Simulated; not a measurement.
# CH9BSSi2: single points with varied inputs

Aim: run CH9BSSi2 under a spread of inputs, and see what each costs and gives.

Computed with an electronic-structure code, Gaussian basis. Level: the settings change from run to run.

## Step 1: The geometry

The geometry comes from an earlier relaxation with PBE0-D4 in a triple-zeta def2 set; it is a stationary point, not always the lowest conformer.

14 atoms, charge 0, spin multiplicity 1.

Atoms are counted from 1 here; the program's logs count them from 0.

Bond lengths: B1–Si2 2.011 Å, B1–H6 1.197 Å, B1–H7 1.197 Å, Si2–C3 1.887 Å, Si2–H8 1.490 Å, Si2–H9 1.493 Å, C3–S4 1.828 Å, C3–H10 1.093 Å, C3–H11 1.093 Å, S4–Si5 2.125 Å, Si5–H12 1.486 Å, Si5–H13 1.488 Å, Si5–H14 1.483 Å. Angles: Si2–B1–H6 119.5°, Si2–B1–H7 123.5°, H6–B1–H7 117.1°, B1–Si2–C3 114.7°, B1–Si2–H8 110.4°, B1–Si2–H9 106.8°, C3–Si2–H8 108.3°, C3–Si2–H9 108.9°, H8–Si2–H9 107.6°, Si2–C3–S4 112.9°, Si2–C3–H10 111.9°, Si2–C3–H11 109.7°, S4–C3–H10 110.1°, S4–C3–H11 105.5°, H10–C3–H11 106.4°, C3–S4–Si5 100.8°, S4–Si5–H12 113.1°, S4–Si5–H13 110.0° and more.

As a file:

```xyz
14

B    -1.51690    2.19696    1.29706
Si   -1.20721    0.54542    0.19280
C     0.08539   -0.63845    0.89133
S     0.32988   -2.11986   -0.15122
Si    1.74232   -1.38691   -1.55992
H    -2.40793    2.94095    1.00676
H    -0.83652    2.50174    2.23307
H    -2.48197   -0.20508    0.01417
H    -0.76244    1.00663   -1.15599
H     1.04271   -0.14026    1.06499
H    -0.24676   -1.01635    1.86162
H     1.19155   -0.31931   -2.43484
H     2.92800   -0.83386   -0.85024
H     2.12709   -2.56073   -2.38091
```

## Step 2: wB97/aug-cc-pVDZ

This run has unrestricted orbitals.

The input, in.yaml:

```yaml
crystal:
  periodic: [false, false, false]
  atoms:
    - {symbol: B, position_ang: [-1.516896, 2.196961, 1.297064]}
    - {symbol: Si, position_ang: [-1.207212, 0.545416, 0.192799]}
    - {symbol: C, position_ang: [0.085390, -0.638451, 0.891332]}
    - {symbol: S, position_ang: [0.329877, -2.119862, -0.151224]}
    - {symbol: Si, position_ang: [1.742318, -1.386907, -1.559922]}
    - {symbol: H, position_ang: [-2.407926, 2.940954, 1.006764]}
    - {symbol: H, position_ang: [-0.836525, 2.501738, 2.233072]}
    - {symbol: H, position_ang: [-2.481969, -0.205077, 0.014166]}
    - {symbol: H, position_ang: [-0.762437, 1.006629, -1.155987]}
    - {symbol: H, position_ang: [1.042709, -0.140256, 1.064995]}
    - {symbol: H, position_ang: [-0.246762, -1.016346, 1.861622]}
    - {symbol: H, position_ang: [1.191548, -0.319310, -2.434835]}
    - {symbol: H, position_ang: [2.927996, -0.833859, -0.850236]}
    - {symbol: H, position_ang: [2.127086, -2.560731, -2.380911]}
basis:
  gaussian: {orbitals: aug-cc-pVDZ}
magnetization: {spin_polarized: true, initial_magnetization: 0}
hamiltonian: {xc: {name: wB97}}
output: {forces: true}
```

The run is started by

```bash
dft run in.yaml --threads 4 --pin off --events-out ev --progress --plain --max-ram 10444MiB
```

The program printed (excerpt; [...] marks lines left out):

```text
Functional definition: wB97
  name "wB97"
  cite "Chai & Head-Gordon, J. Chem. Phys. 128, 084106 (2008) doi:10.1063/1.2834918"
  cite "Becke, J. Chem. Phys. 107, 8554 (1997) doi:10.1063/1.475007"
[...]
  # The coefficients of nought are those of the uniform gas.
[...]
      + integral(e_c_pw_opposite_spin*poly(b97_u_opposite, 1, cos1, cos2, cos3, cos4))
2013 factors; their error is unknown
1066 factors; integrals over basis functions are off by at most 1.2e-5 eV
[...]
mean field -28448.92093028 eV, -1045.4785608165 hartree, gradient 4.4e-5 eV, S^2 0.000000; 0 other end points of the search recorded, 0 dependent functions left out
[...]
reference -28448.92090263 eV, -1045.4785598003 hartree; 32, 32 occupied and 176, 176 virtual orbitals, 2013 factors
Total energy: -28448.92090263 eV, -1045.4785598003 hartree
Atom 0 at    -1.516896     2.196961     1.297064 Å, force     0.023651    -0.056379    -0.003728 eV/Å
Atom 1 at    -1.207212     0.545416     0.192799 Å, force    -0.107861     0.073251    -0.061236 eV/Å
Atom 2 at     0.085390    -0.638451     0.891332 Å, force    -0.011336    -0.160752    -0.137392 eV/Å
Atom 3 at     0.329877    -2.119862    -0.151224 Å, force    -0.173592    -0.158541     0.160342 eV/Å
Atom 4 at     1.742318    -1.386907    -1.559922 Å, force     0.164097     0.040564    -0.167971 eV/Å
Atom 5 at    -2.407926     2.940954     1.006764 Å, force    -0.190474     0.156528    -0.066362 eV/Å
Atom 6 at    -0.836525     2.501738     2.233072 Å, force     0.149388     0.064584     0.204855 eV/Å
Atom 7 at    -2.481969    -0.205077     0.014166 Å, force    -0.151242    -0.095547    -0.013769 eV/Å
Atom 8 at    -0.762437     1.006629    -1.155987 Å, force     0.070923     0.046214    -0.171308 eV/Å
Atom 9 at     1.042709    -0.140256     1.064995 Å, force     0.239741     0.117465     0.067409 eV/Å
Atom 10 at    -0.246762    -1.016346     1.861622 Å, force    -0.061000    -0.064090     0.244070 eV/Å
Atom 11 at     1.191548    -0.319310    -2.434835 Å, force    -0.114617     0.124298    -0.080950 eV/Å
Atom 12 at     2.927996    -0.833859    -0.850236 Å, force     0.118509     0.047315     0.116421 eV/Å
Atom 13 at     2.127086    -2.560731    -2.380911 Å, force     0.043812    -0.134909    -0.090382 eV/Å
Dipole moment:     0.085234     0.295223     0.153827 e Å
```

Wall time 16 s (4 threads of Arm Neoverse V2, shared host); peak memory 0.98 GiB.

Largest force 0.285 eV/Å, dipole 1.65 D, ⟨S²⟩ 0.000.

## Step 3: RPA/cc-pVTZ-DK

Options: atoms shaken by 0.15 Å, a grid of angular degree 11.

The input, in.yaml:

```yaml
crystal:
  periodic: [false, false, false]
  atoms:
    - {symbol: B, position_ang: [-1.444522, 2.114126, 1.326100]}
    - {symbol: Si, position_ang: [-1.119343, 0.503483, 0.277961]}
    - {symbol: C, position_ang: [0.051869, -0.707933, 0.688134]}
    - {symbol: S, position_ang: [0.195631, -2.176269, -0.040573]}
    - {symbol: Si, position_ang: [1.781893, -1.464394, -1.433125]}
    - {symbol: H, position_ang: [-2.289267, 3.265031, 0.897433]}
    - {symbol: H, position_ang: [-0.860433, 2.508691, 2.459934]}
    - {symbol: H, position_ang: [-2.562724, 0.002214, -0.068503]}
    - {symbol: H, position_ang: [-0.853098, 0.789979, -1.299562]}
    - {symbol: H, position_ang: [0.966645, -0.287875, 0.685464]}
    - {symbol: H, position_ang: [-0.431949, -1.238891, 1.998785]}
    - {symbol: H, position_ang: [1.142159, 0.241471, -2.460226]}
    - {symbol: H, position_ang: [2.878686, -0.970186, -0.696644]}
    - {symbol: H, position_ang: [1.943797, -2.674660, -2.446383]}
basis:
  gaussian: {orbitals: cc-pVTZ-DK, final_grid: {core_spheres: 5, valence_spheres: 4, degree: 11}}
hamiltonian: {xc: {name: PBE0}}
correlation: {method: rpa}
```

Same command.

The program printed (excerpt; [...] marks lines left out):

```text
Functional definition: PBE0
  name "PBE0"
  cite "Adamo & Barone, J. Chem. Phys. 110, 6158 (1999) doi:10.1063/1.478522"
  cite "Perdew, Burke & Ernzerhof, Phys. Rev. Lett. 77, 3865 (1996) doi:10.1103/PhysRevLett.77.3865"
  parent pbe
[...]
1632 factors; integrals over basis functions are off by at most 1.3e-3 eV
[...]
mean field -28496.45724130 eV, -1047.2254880252 hartree, gradient 7.1e-6 eV, S^2 0.000000; 0 other end points of the search recorded, 0 dependent functions left out
17 core orbitals not correlated: weight in the atoms' cores, before any rotation towards them, 1.000 or more for the frozen orbitals, at most 0.000 for the correlated occupied ones
reference -28443.20858569 eV, -1045.2686360250 hartree; 15, 15 occupied and 256, 256 virtual orbitals, 1632 factors
Total energy: -28475.91732713 eV, -1046.4706601020 hartree
Relativity: scalar
```

Wall time 5.5 s (4 threads of Arm Neoverse V2, shared host); peak memory 0.83 GiB.

## Step 4: revPBE/6-31G

Set apart from the defaults: atoms shaken by 0.08 Å, D4 dispersion, the search for lower states set to light.

The input, in.yaml:

```yaml
crystal:
  periodic: [false, false, false]
  atoms:
    - {symbol: B, position_ang: [-1.611842, 2.163910, 1.379558]}
    - {symbol: Si, position_ang: [-1.247302, 0.597854, 0.199083]}
    - {symbol: C, position_ang: [0.186952, -0.655037, 0.860841]}
    - {symbol: S, position_ang: [0.350067, -1.958242, -0.018990]}
    - {symbol: Si, position_ang: [1.739253, -1.338569, -1.525807]}
    - {symbol: H, position_ang: [-2.466891, 2.926089, 1.032093]}
    - {symbol: H, position_ang: [-0.752208, 2.408217, 2.150573]}
    - {symbol: H, position_ang: [-2.462240, -0.229348, -0.015140]}
    - {symbol: H, position_ang: [-0.719654, 1.027302, -1.358495]}
    - {symbol: H, position_ang: [1.039102, -0.172168, 0.971011]}
    - {symbol: H, position_ang: [-0.257370, -1.152297, 1.959317]}
    - {symbol: H, position_ang: [1.195920, -0.232157, -2.538032]}
    - {symbol: H, position_ang: [2.908991, -0.821538, -0.885132]}
    - {symbol: H, position_ang: [2.153952, -2.494524, -2.382245]}
basis:
  gaussian: {orbitals: 6-31G}
hamiltonian: {xc: {name: revPBE}, dispersion: d4}
scf: {lower_state_search: light}
output: {forces: true}
```

Launched as before.

The program printed (excerpt; [...] marks lines left out):

```text
Functional definition: revPBE
  name "revPBE"
  cite "Zhang & Yang, Phys. Rev. Lett. 80, 890 (1998) doi:10.1103/PhysRevLett.80.890"
  cite "Perdew, Burke & Ernzerhof, Phys. Rev. Lett. 77, 3865 (1996) doi:10.1103/PhysRevLett.77.3865"
[...]
961 factors; integrals over basis functions are off by at most 2.2e-4 eV
[...]
mean field -28437.10989835 eV, -1045.0445133990 hartree, gradient 1.1e-5 eV, S^2 0.000000; 0 other end points of the search recorded, 0 dependent functions left out
[...]
reference -28437.10995209 eV, -1045.0445153738 hartree; 32, 32 occupied and 43, 43 virtual orbitals, 961 factors
Total energy: -28438.12005397 eV, -1045.0816359333 hartree
Atom 0 at    -1.611842     2.163910     1.379558 Å, force     0.380831     0.331582    -1.184870 eV/Å
Atom 1 at    -1.247302     0.597854     0.199083 Å, force     1.293696    -0.170794    -1.025475 eV/Å
[...]
Atom 4 at     1.739253    -1.338569    -1.525807 Å, force    -0.467315     0.568159    -2.811787 eV/Å
Atom 5 at    -2.466891     2.926089     1.032093 Å, force    -0.274424     0.148032     0.476436 eV/Å
Atom 6 at    -0.752208     2.408217     2.150573 Å, force     0.030112     0.323718     0.793273 eV/Å
Atom 7 at    -2.462240    -0.229348    -0.015140 Å, force    -0.432974    -0.415570    -0.173591 eV/Å
Atom 8 at    -0.719654     1.027302    -1.358495 Å, force    -0.591260    -0.266451     1.648204 eV/Å
Atom 9 at     1.039102    -0.172168     0.971011 Å, force     4.219455     3.037382     1.603569 eV/Å
Atom 10 at    -0.257370    -1.152297     1.959317 Å, force     1.277788     2.130893    -2.265236 eV/Å
Atom 11 at     1.195920    -0.232157    -2.538032 Å, force     0.305357    -0.646368     0.740169 eV/Å
Atom 12 at     2.908991    -0.821538    -0.885132 Å, force     1.331566     0.732526     0.803348 eV/Å
Atom 13 at     2.153952    -2.494524    -2.382245 Å, force    -0.069258    -0.294630     0.007085 eV/Å
Dipole moment:     0.085983     0.314798     0.204944 e Å
```

It took 1.1 s on 4 threads of Arm Neoverse V2, shared host.

Largest force 11.267 eV/Å, dipole 1.85 D.

## Step 5: r2SCAN/def2-SVPD

Set apart from the defaults: D3(BJ) dispersion.

The input, in.yaml:

```yaml
crystal:
  periodic: [false, false, false]
  atoms:
    - {symbol: B, position_ang: [-1.516896, 2.196961, 1.297064]}
    - {symbol: Si, position_ang: [-1.207212, 0.545416, 0.192799]}
    - {symbol: C, position_ang: [0.085390, -0.638451, 0.891332]}
    - {symbol: S, position_ang: [0.329877, -2.119862, -0.151224]}
    - {symbol: Si, position_ang: [1.742318, -1.386907, -1.559922]}
    - {symbol: H, position_ang: [-2.407926, 2.940954, 1.006764]}
    - {symbol: H, position_ang: [-0.836525, 2.501738, 2.233072]}
    - {symbol: H, position_ang: [-2.481969, -0.205077, 0.014166]}
    - {symbol: H, position_ang: [-0.762437, 1.006629, -1.155987]}
    - {symbol: H, position_ang: [1.042709, -0.140256, 1.064995]}
    - {symbol: H, position_ang: [-0.246762, -1.016346, 1.861622]}
    - {symbol: H, position_ang: [1.191548, -0.319310, -2.434835]}
    - {symbol: H, position_ang: [2.927996, -0.833859, -0.850236]}
    - {symbol: H, position_ang: [2.127086, -2.560731, -2.380911]}
basis:
  gaussian: {orbitals: def2-SVPD}
hamiltonian: {xc: {name: r2SCAN}, dispersion: d3bj}
```

Launched as before.

The program printed (excerpt; [...] marks lines left out):

```text
Warning: the engine holds no damping parameters fitted to this dispersion correction and functional, so the run takes those fitted to r2scan beside the three-body term, which d3bj leaves out (hamiltonian.dispersion, under Limitations)
Functional definition: r2SCAN
  name "r2SCAN"
  cite "Furness, Kaplan, Ning, Perdew & Sun, J. Phys. Chem. Lett. 11, 8208 (2020) doi:10.1021/acs.jpclett.0c02405"
  cite "Furness, Kaplan, Ning, Perdew & Sun, J. Phys. Chem. Lett. 11, 9248 (2020) doi:10.1021/acs.jpclett.0c03077"
  parent r2scan
[...]
1630 factors; their error is unknown
[...]
mean field -28436.97029167 eV, -1045.0393829481 hartree, gradient 2.2e-5 eV, S^2 0.000000; 0 other end points of the search recorded, 0 dependent functions left out
reference -28436.97031094 eV, -1045.0393836563 hartree; 32, 32 occupied and 155, 155 virtual orbitals, 1630 factors
Total energy: -28437.08103614 eV, -1045.0434527323 hartree
```

Run time: 3.6 s. Hardware: 4 threads of Arm Neoverse V2, shared host.

(Part 1 of 2 ends here.)
